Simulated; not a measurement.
**CH5PSSi: one molecule under many settings**

How do the results and run time of CH5PSSi respond when the settings are drawn wide?

The runs use an electronic-structure code, Gaussian basis; the settings change from run to run.

### 1 The relaxed structure

The geometry comes from an earlier relaxation with PBE0-D4 in a triple-zeta def2 set; it is a stationary point, not always the lowest conformer.

9 atoms, charge 0, spin multiplicity 1.

Atoms are counted from 1 here; the program's logs count them from 0.

Bond lengths: C1–Si2 1.858 Å, C1–H5 1.093 Å, C1–H6 1.091 Å, C1–H7 1.093 Å, Si2–P3 2.211 Å, Si2–S4 2.104 Å, Si2–H8 1.481 Å, P3–S4 2.181 Å, P3–H9 1.429 Å. Angles: Si2–C1–H5 110.3°, Si2–C1–H6 110.2°, Si2–C1–H7 110.5°, H5–C1–H6 108.7°, H5–C1–H7 108.2°, H6–C1–H7 108.9°, C1–Si2–P3 122.2°, C1–Si2–S4 118.8°, C1–Si2–H8 113.5°, P3–Si2–S4 60.7°, P3–Si2–H8 116.4°, S4–Si2–H8 115.5°, Si2–P3–S4 57.3°, Si2–P3–H9 93.1°, S4–P3–H9 97.5°, Si2–S4–P3 62.1°.

### 2 B3LYP/x2c-TZVPPall

Options: a point charge of 0.50 e beside it, D4 dispersion, high accuracy, the search for lower states set to full.

in.yaml reads:

```yaml
crystal:
  periodic: [false, false, false]
  atoms:
    - {symbol: C, position_ang: [-0.200620, 0.895324, -0.920819]}
    - {symbol: Si, position_ang: [0.221545, -0.748985, -0.165874]}
    - {symbol: P, position_ang: [0.789226, -0.957875, 1.960403]}
    - {symbol: S, position_ang: [-1.136929, -1.623011, 1.182912]}
    - {symbol: H, position_ang: [-0.877367, 0.760874, -1.768184]}
    - {symbol: H, position_ang: [-0.687316, 1.534284, -0.182510]}
    - {symbol: H, position_ang: [0.702355, 1.394111, -1.281513]}
    - {symbol: H, position_ang: [0.867761, -1.684733, -1.114552]}
    - {symbol: H, position_ang: [0.409844, 0.383710, 2.273138]}
basis:
  gaussian: {orbitals: x2c-TZVPPall, point_charges: [{charge: 0.50, position_ang: [5.266, -0.051, 0.479]}]}
hamiltonian: {xc: {name: B3LYP}, dispersion: d4}
accuracy: high
scf: {lower_state_search: full}
output: {forces: true}
```

The run is started by

```bash
$ dft run in.yaml --threads 2 --pin off --events-out ev --progress --plain --max-ram 4352MiB
```

Output:

```text
Functional definition: B3LYP
  name "B3LYP"
  cite "Stephens, Devlin, Chabalowski & Frisch, J. Phys. Chem. 98, 11623 (1994) doi:10.1021/j100096a001"
  cite "Becke, Phys. Rev. A 38, 3098 (1988) doi:10.1103/PhysRevA.38.3098"
  cite "Lee, Yang & Parr, Phys. Rev. B 37, 785 (1988) doi:10.1103/PhysRevB.37.785"
  cite "Vosko, Wilk & Nusair, Can. J. Phys. 58, 1200 (1980) doi:10.1139/p80-159"
  parameter a0 = 0.2
  parameter ax = 0.72
  parameter ac = 0.81
  exchange = (1 - a0 - ax)*slater_x + ax*b88_x + a0*exact_x
  correlation = (1 - ac)*vwn_rpa_c + ac*lyp_c
3907 factors; integrals over basis functions are off by at most 1.8e-8 eV
mean field evaluation 1: about -29186.6883 eV, gradient 5.4e1 eV
mean field evaluation 2: about -29186.8825 eV, gradient 5.3e1 eV
mean field evaluation 4: about -29193.1821 eV, gradient 7.7e0 eV
mean field evaluation 8: about -29193.3615 eV, gradient 7.7e-1 eV
mean field evaluation 16: about -29193.3630 eV, gradient 4.9e-4 eV
mean field -29193.36303538 eV, -1072.8363035781 hartree, gradient 5.0e-8 eV, S^2 0.000000; 0 other end points of the search recorded, 0 dependent functions left out
the calculation of the forces begins
reference -29193.36307839 eV, -1072.8363051588 hartree; 28, 28 occupied and 199, 199 virtual orbitals, 3907 factors
Total energy: -29193.78388063 eV, -1072.8517693555 hartree
Relativity: scalar
Atom 0 at    -0.200620     0.895324    -0.920819 Å, force    -0.002625     0.069862    -0.034406 eV/Å
Atom 1 at     0.221545    -0.748985    -0.165874 Å, force    -0.052149    -0.083013    -0.295327 eV/Å
Atom 2 at     0.789226    -0.957875     1.960403 Å, force     0.233846     0.143679     0.288613 eV/Å
Atom 3 at    -1.136929    -1.623011     1.182912 Å, force    -0.227688    -0.158778    -0.023750 eV/Å
Atom 4 at    -0.877367     0.760874    -1.768184 Å, force     0.043581     0.027559     0.042413 eV/Å
Atom 5 at    -0.687316     1.534284    -0.182510 Å, force     0.027619    -0.024913    -0.056111 eV/Å
Atom 6 at     0.702355     1.394111    -1.281513 Å, force    -0.065743     0.014482    -0.010563 eV/Å
Atom 7 at     0.867761    -1.684733    -1.114552 Å, force    -0.006677     0.068884     0.048604 eV/Å
Atom 8 at     0.409844     0.383710     2.273138 Å, force     0.053536    -0.036634     0.023909 eV/Å
Dipole moment:    -0.047886     0.364575    -0.334554 e Å
```

Run time: 31 s. Hardware: 2 threads of Arm Neoverse V2, shared host; peak memory 1.4 GiB.

Largest force 0.398 eV/Å, dipole 2.39 D.

### 3 B2GP-PLYP/def2-mTZVP

Options: charge -1, multiplicity 2.

in.yaml: that of step 2 with these lines changed.

```diff
@@ -13,6 +13,5 @@
 basis:
-  gaussian: {orbitals: x2c-TZVPPall, point_charges: [{charge: 0.50, position_ang: [5.266, -0.051, 0.479]}]}
-hamiltonian: {xc: {name: B3LYP}, dispersion: d4}
-accuracy: high
-scf: {lower_state_search: full}
-output: {forces: true}
+  gaussian: {orbitals: def2-mTZVP}
+total_charge: -1
+magnetization: {spin_polarized: true, initial_magnetization: 1}
+hamiltonian: {xc: {name: B2GP-PLYP}}
```

Launched as before.

Output:

```text
Functional definition: B2GP-PLYP
  name "B2GP-PLYP"
  cite "Karton, Tarnopolsky, Lamère, Schatz & Martin, J. Phys. Chem. A 112, 12868 (2008) doi:10.1021/jp801805p"
  cite "Becke, Phys. Rev. A 38, 3098 (1988) doi:10.1103/PhysRevA.38.3098"
  cite "Lee, Yang & Parr, Phys. Rev. B 37, 785 (1988) doi:10.1103/PhysRevB.37.785"
  parameter a = 0.65
  parameter c = 0.36
  exchange = (1 - a)*b88_x + a*exact_x
  correlation = (1 - c)*lyp_c + c*(mp2_os + mp2_ss)
904 factors; integrals over basis functions are off by at most 1.0e-3 eV
mean field evaluation 1: about -29096.3529 eV, gradient 1.8e1 eV
mean field evaluation 2: about -29096.3566 eV, gradient 1.8e1 eV
mean field evaluation 4: about -29098.1428 eV, gradient 1.5e0 eV
mean field evaluation 8: about -29098.1707 eV, gradient 1.3e-1 eV
mean field evaluation 16: about -29098.1724 eV, gradient 3.7e-3 eV
mean field evaluation 32: about -29098.0441 eV, gradient 1.2e0 eV
mean field -29098.17235263 eV, -1069.3381105095 hartree, gradient 6.0e-6 eV, S^2 0.758490; 4 other end points of the search recorded, 0 dependent functions left out
16 core orbitals not correlated: weight in the atoms' cores, before any rotation towards them, 1.000 or more for the frozen orbitals, at most 0.000 for the correlated occupied ones
reference -29098.17247967 eV, -1069.3381151780 hartree; 13, 12 occupied and 71, 72 virtual orbitals, 904 factors
second order -15.02834852 eV of doubles, -0.00000000 eV of singles
Total energy: -29103.58268513 eV, -1069.5369365618 hartree
```

Wall time 6.5 s (2 threads of Arm Neoverse V2, shared host).

⟨S²⟩ 0.758.

### 4 HSE06/cc-pVTZ-DK

This run has coordinates scaled by 1.25, a grid of angular degree 23, D3(BJ) dispersion.

in.yaml reads:

```yaml
crystal:
  periodic: [false, false, false]
  atoms:
    - {symbol: C, position_ang: [-0.250775, 1.119155, -1.151023]}
    - {symbol: Si, position_ang: [0.276931, -0.936232, -0.207343]}
    - {symbol: P, position_ang: [0.986533, -1.197344, 2.450504]}
    - {symbol: S, position_ang: [-1.421161, -2.028763, 1.478640]}
    - {symbol: H, position_ang: [-1.096709, 0.951092, -2.210230]}
    - {symbol: H, position_ang: [-0.859145, 1.917854, -0.228138]}
    - {symbol: H, position_ang: [0.877943, 1.742639, -1.601891]}
    - {symbol: H, position_ang: [1.084701, -2.105917, -1.393190]}
    - {symbol: H, position_ang: [0.512305, 0.479637, 2.841423]}
basis:
  gaussian: {orbitals: cc-pVTZ-DK, final_grid: {core_spheres: 8, valence_spheres: 7, degree: 23}}
hamiltonian: {xc: {name: HSE06}, dispersion: d3bj}
output: {forces: true}
```

Launched as before.

Output:

```text
Functional definition: HSE06
  name "HSE06"
  cite "Heyd, Scuseria & Ernzerhof, J. Chem. Phys. 118, 8207 (2003) doi:10.1063/1.1564060"
  cite "Krukau, Vydrov, Izmaylov & Scuseria, J. Chem. Phys. 125, 224106 (2006) doi:10.1063/1.2404663"
  cite "Heyd & Scuseria, J. Chem. Phys. 120, 7274 (2004) doi:10.1063/1.1668634"
  cite "Ernzerhof & Perdew, J. Chem. Phys. 109, 3313 (1998) doi:10.1063/1.476928"
  cite "Perdew, Burke & Ernzerhof, Phys. Rev. Lett. 77, 3865 (1996) doi:10.1103/PhysRevLett.77.3865"
  parent pbe
  parameter a = 0.25
  parameter omega = 0.11/bohr
  # The whole range is PBE's own exchange, as in plane waves. The composition of these papers is wPBEh.
  exchange = pbe_x - a*pbe_x_sr(omega) + a*exact_x_sr(omega)
  correlation = pbe_c
1331 factors; their error is unknown
109 factors; integrals over basis functions are off by at most 8.0e-7 eV
mean field evaluation 1: about -29166.6150 eV, gradient 4.0e1 eV
mean field evaluation 2: about -29133.0649 eV, gradient 9.9e1 eV
mean field evaluation 4: about -29170.8732 eV, gradient 1.2e1 eV
mean field evaluation 8: about -29171.3713 eV, gradient 1.8e-1 eV
mean field evaluation 16: about -29171.4890 eV, gradient 6.5e-3 eV
mean field -29171.48897557 eV, -1072.0324467069 hartree, gradient 2.9e-5 eV, S^2 0.000000; 0 other end points of the search recorded, 0 dependent functions left out
the calculation of the forces begins
reference -29171.48901624 eV, -1072.0324482014 hartree; 28, 28 occupied and 174, 174 virtual orbitals, 1331 factors
Total energy: -29171.69714553 eV, -1072.0400968116 hartree
Relativity: scalar
Atom 0 at    -0.250775     1.119155    -1.151023 Å, force    -0.483329     1.560092    -0.724081 eV/Å
Atom 1 at     0.276931    -0.936232    -0.207343 Å, force    -0.624941    -0.342602     1.155513 eV/Å
Atom 2 at     0.986533    -1.197344     2.450504 Å, force    -3.215405     2.568680    -2.396614 eV/Å
Atom 3 at    -1.421161    -2.028763     1.478640 Å, force     3.710778     1.930149    -1.179856 eV/Å
Atom 4 at    -1.096709     0.951092    -2.210230 Å, force     2.812179     0.442532     3.544186 eV/Å
Atom 5 at    -0.859145     1.917854    -0.228138 Å, force     2.058943    -2.790527    -3.017062 eV/Å
Atom 6 at     0.877943     1.742639    -1.601891 Å, force    -3.675655    -2.179734     1.547562 eV/Å
Atom 7 at     1.084701    -2.105917    -1.393190 Å, force    -1.334695     1.853478     1.863335 eV/Å
Atom 8 at     0.512305     0.479637     2.841423 Å, force     0.752125    -3.042068    -0.792981 eV/Å
Dipole moment:     0.356220     0.439374    -0.392192 e Å
```

Run time: 5.5 s. Hardware: 2 threads of Arm Neoverse V2, shared host; peak memory 0.55 GiB.

Largest force 4.762 eV/Å, dipole 3.31 D.

### 5 rPW86-PBE/x2c-TZVPPall

Set apart from the defaults: charge +1, multiplicity 2, a grid of angular degree 47, D3(BJ) dispersion.

in.yaml reads:

```yaml
crystal:
  periodic: [false, false, false]
  atoms:
    - {symbol: C, position_ang: [-0.200620, 0.895324, -0.920819]}
    - {symbol: Si, position_ang: [0.221545, -0.748985, -0.165874]}
    - {symbol: P, position_ang: [0.789226, -0.957875, 1.960403]}
    - {symbol: S, position_ang: [-1.136929, -1.623011, 1.182912]}
    - {symbol: H, position_ang: [-0.877367, 0.760874, -1.768184]}
    - {symbol: H, position_ang: [-0.687316, 1.534284, -0.182510]}
    - {symbol: H, position_ang: [0.702355, 1.394111, -1.281513]}
    - {symbol: H, position_ang: [0.867761, -1.684733, -1.114552]}
    - {symbol: H, position_ang: [0.409844, 0.383710, 2.273138]}
basis:
  gaussian: {orbitals: x2c-TZVPPall, final_grid: {core_spheres: 20, valence_spheres: 16, degree: 47}}
total_charge: 1
magnetization: {spin_polarized: true, initial_magnetization: 1}
hamiltonian: {xc: {name: rPW86-PBE}, dispersion: d3bj}
output: {forces: true}
```

The command is unchanged.

Output:

```text
Functional definition: rPW86-PBE
  name "rPW86-PBE"
  cite "Murray, Lee & Langreth, J. Chem. Theory Comput. 5, 2754 (2009) doi:10.1021/ct900365q"
  cite "Perdew, Burke & Ernzerhof, Phys. Rev. Lett. 77, 3865 (1996) doi:10.1103/PhysRevLett.77.3865"
  parent pbe
  exchange = rpw86_x
  correlation = pbe_c
1363 factors; their error is unknown
mean field evaluation 1: about -29196.9141 eV, gradient 5.9e1 eV
mean field evaluation 2: about -29126.6805 eV, gradient 1.0e2 eV
mean field evaluation 4: about -29212.4396 eV, gradient 1.1e1 eV
mean field evaluation 8: about -29213.1520 eV, gradient 5.7e-1 eV
mean field evaluation 16: about -29213.1175 eV, gradient 5.6e-3 eV
mean field evaluation 32: about -29212.6138 eV, gradient 4.9e0 eV
mean field -29213.11752980 eV, -1073.5622678579 hartree, gradient 2.8e-5 eV, S^2 0.754258; 4 other end points of the search recorded, 0 dependent functions left out
the calculation of the forces begins
reference -29213.11763873 eV, -1073.5622718609 hartree; 28, 27 occupied and 199, 200 virtual orbitals, 1363 factors
Total energy: -29213.38072077 eV, -1073.5719399476 hartree
Relativity: scalar
Atom 0 at    -0.200620     0.895324    -0.920819 Å, force    -0.340495    -0.085847     0.316331 eV/Å
Atom 1 at     0.221545    -0.748985    -0.165874 Å, force     1.300824     0.454508    -2.096430 eV/Å
Atom 2 at     0.789226    -0.957875     1.960403 Å, force    -0.150770     0.038135    -0.283301 eV/Å
Atom 3 at    -1.136929    -1.623011     1.182912 Å, force    -0.693970    -0.162359     1.215323 eV/Å
Atom 4 at    -0.877367     0.760874    -1.768184 Å, force    -0.057227    -0.016097    -0.107018 eV/Å
Atom 5 at    -0.687316     1.534284    -0.182510 Å, force    -0.073339     0.148624     0.017209 eV/Å
Atom 6 at     0.702355     1.394111    -1.281513 Å, force     0.177084    -0.078254    -0.019364 eV/Å
Atom 7 at     0.867761    -1.684733    -1.114552 Å, force     0.018554    -0.186434     0.240292 eV/Å
Atom 8 at     0.409844     0.383710     2.273138 Å, force    -0.180659    -0.112275     0.716957 eV/Å
Dipole moment:     0.120530     0.210619    -0.023528 e Å
```

Run time: 19 s. Hardware: 2 threads of Arm Neoverse V2, shared host.

Largest force 2.509 eV/Å, ⟨S²⟩ 0.754.

### 6 revPBE0/def2-TZVPP

Set apart from the defaults: multiplicity 3, restricted open-shell orbitals, a point charge of 0.50 e beside it, D3(BJ) with three-body dispersion, high accuracy, the search for lower states set to light.

in.yaml: that of step 5 with these lines changed.

```diff
@@ -13,6 +13,7 @@
 basis:
-  gaussian: {orbitals: x2c-TZVPPall, final_grid: {core_spheres: 20, valence_spheres: 16, degree: 47}}
-total_charge: 1
-magnetization: {spin_polarized: true, initial_magnetization: 1}
-hamiltonian: {xc: {name: rPW86-PBE}, dispersion: d3bj}
+  gaussian: {orbitals: def2-TZVPP, point_charges: [{charge: 0.50, position_ang: [5.028, 0.946, -0.451]}]}
+magnetization: {spin_polarized: false, initial_magnetization: 2}
+hamiltonian: {xc: {name: revPBE0}, dispersion: d3bjatm}
+accuracy: high
+scf: {lower_state_search: light}
 output: {forces: true}
```

The command is unchanged.

Output:

```text
Functional definition: revPBE0
  name "revPBE0"
  cite "Zhang & Yang, Phys. Rev. Lett. 80, 890 (1998) doi:10.1103/PhysRevLett.80.890"
  cite "Adamo & Barone, J. Chem. Phys. 110, 6158 (1999) doi:10.1063/1.478522"
  cite "Perdew, Burke & Ernzerhof, Phys. Rev. Lett. 77, 3865 (1996) doi:10.1103/PhysRevLett.77.3865"
  parameter a = 0.25
  parameter kappa = 1.245
  parameter beta = 0.06672455060314922
  exchange = (1 - a)*pbe_x(kappa = kappa, mu = beta*pi^2/3) + a*exact_x
  correlation = pbe_c(beta = beta)
3912 factors; integrals over basis functions are off by at most 2.7e-8 eV
mean field evaluation 1: about -29108.1278 eV, gradient 4.8e1 eV
mean field evaluation 2: about -29108.2628 eV, gradient 4.7e1 eV
mean field evaluation 4: about -29109.9252 eV, gradient 3.0e1 eV
mean field evaluation 8: about -29113.5632 eV, gradient 1.6e0 eV
mean field evaluation 16: about -29113.5797 eV, gradient 4.2e-2 eV
mean field evaluation 32: about -29113.5797 eV, gradient 2.7e-6 eV
mean field -29113.57970330 eV, -1069.9043202032 hartree, gradient 4.9e-8 eV, S^2 2.000000; 6 other end points of the search recorded, 0 dependent functions left out
the calculation of the forces begins
reference -29113.57970680 eV, -1069.9043203318 hartree; 29, 27 occupied and 198, 200 virtual orbitals, 3912 factors
Total energy: -29114.13299496 eV, -1069.9246532965 hartree
Atom 0 at    -0.200620     0.895324    -0.920819 Å, force    -0.243446    -0.055690    -0.018277 eV/Å
Atom 1 at     0.221545    -0.748985    -0.165874 Å, force     0.843959    -0.296122     0.131158 eV/Å
Atom 2 at     0.789226    -0.957875     1.960403 Å, force     3.529430     2.010579     0.418150 eV/Å
Atom 3 at    -1.136929    -1.623011     1.182912 Å, force    -4.140048    -1.238614    -1.148918 eV/Å
Atom 4 at    -0.877367     0.760874    -1.768184 Å, force     0.000914     0.049979    -0.016290 eV/Å
Atom 5 at    -0.687316     1.534284    -0.182510 Å, force     0.016369     0.014094    -0.022388 eV/Å
Atom 6 at     0.702355     1.394111    -1.281513 Å, force     0.001983    -0.037019     0.014109 eV/Å
Atom 7 at     0.867761    -1.684733    -1.114552 Å, force    -0.022739    -0.017418    -0.022974 eV/Å
Atom 8 at     0.409844     0.383710     2.273138 Å, force     0.017733    -0.405642     0.621039 eV/Å
Dipole moment:    -0.226179     0.287684    -0.386174 e Å
```

It took 60 s on 2 threads of Arm Neoverse V2, shared host; peak memory 1.6 GiB.

Largest force 4.471 eV/Å, dipole 2.56 D.

### 7 PBEsol/def2-TZVP

Set apart from the defaults: atoms shaken by 0.08 Å, D4 dispersion.

in.yaml reads:

```yaml
crystal:
  periodic: [false, false, false]
  atoms:
    - {symbol: C, position_ang: [-0.195403, 0.968627, -0.777659]}
    - {symbol: Si, position_ang: [0.238932, -0.787602, -0.235174]}
    - {symbol: P, position_ang: [0.736005, -1.023705, 1.969116]}
    - {symbol: S, position_ang: [-1.009410, -1.542546, 1.160426]}
    - {symbol: H, position_ang: [-0.985610, 0.604759, -1.714061]}
    - {symbol: H, position_ang: [-0.649444, 1.394768, -0.117646]}
    - {symbol: H, position_ang: [0.632020, 1.345723, -1.283161]}
    - {symbol: H, position_ang: [0.832211, -1.625534, -0.943011]}
    - {symbol: H, position_ang: [0.436922, 0.519362, 2.205117]}
basis:
  gaussian: {orbitals: def2-TZVP}
hamiltonian: {xc: {name: PBEsol}, dispersion: d4}
output: {forces: true}
```

The command is unchanged.

Output:

```text
Functional definition: PBEsol
  name "PBEsol"
  cite "Perdew et al., Phys. Rev. Lett. 100, 136406 (2008) doi:10.1103/PhysRevLett.100.136406"
  cite "Perdew, Burke & Ernzerhof, Phys. Rev. Lett. 77, 3865 (1996) doi:10.1103/PhysRevLett.77.3865"
  parent pbesol
  exchange = pbesol_x
  correlation = pbesol_c
1183 factors; their error is unknown
mean field evaluation 1: about -29041.9527 eV, gradient 6.7e1 eV
mean field evaluation 2: about -29024.8787 eV, gradient 9.4e1 eV
mean field evaluation 4: about -29052.4041 eV, gradient 1.2e1 eV
mean field evaluation 8: about -29052.8347 eV, gradient 3.0e-1 eV
mean field evaluation 16: about -29052.8151 eV, gradient 2.4e-3 eV
mean field -29052.81510645 eV, -1067.6712624567 hartree, gradient 6.9e-5 eV, S^2 0.000000; 0 other end points of the search recorded, 0 dependent functions left out
the calculation of the forces begins
reference -29052.81514626 eV, -1067.6712639198 hartree; 28, 28 occupied and 144, 144 virtual orbitals, 1183 factors
Total energy: -29052.90221866 eV, -1067.6744637712 hartree
Atom 0 at    -0.195403     0.968627    -0.777659 Å, force     2.088205    -8.773104    -9.876334 eV/Å
Atom 1 at     0.238932    -0.787602    -0.235174 Å, force    -2.211400     5.929545     4.383275 eV/Å
Atom 2 at     0.736005    -1.023705     1.969116 Å, force     2.288197     2.615878     0.921752 eV/Å
Atom 3 at    -1.009410    -1.542546     1.160426 Å, force    -4.041338    -1.766805    -0.027356 eV/Å
Atom 4 at    -0.985610     0.604759    -1.714061 Å, force     1.699990     1.348092     2.271168 eV/Å
Atom 5 at    -0.649444     1.394768    -0.117646 Å, force    -5.232695     5.571559     7.742743 eV/Å
Atom 6 at     0.632020     1.345723    -1.283161 Å, force     1.562982     1.469884    -0.731164 eV/Å
Atom 7 at     0.832211    -1.625534    -0.943011 Å, force     3.421080    -4.753377    -4.523697 eV/Å
Atom 8 at     0.436922     0.519362     2.205117 Å, force     0.424979    -1.641673    -0.160387 eV/Å
Dipole moment:     0.039553     0.258872    -0.484294 e Å
```

It took 2.9 s on 2 threads of Arm Neoverse V2, shared host.

Largest force 13.374 eV/Å, dipole 2.64 D.

(Part 1 of 2 ends here.)
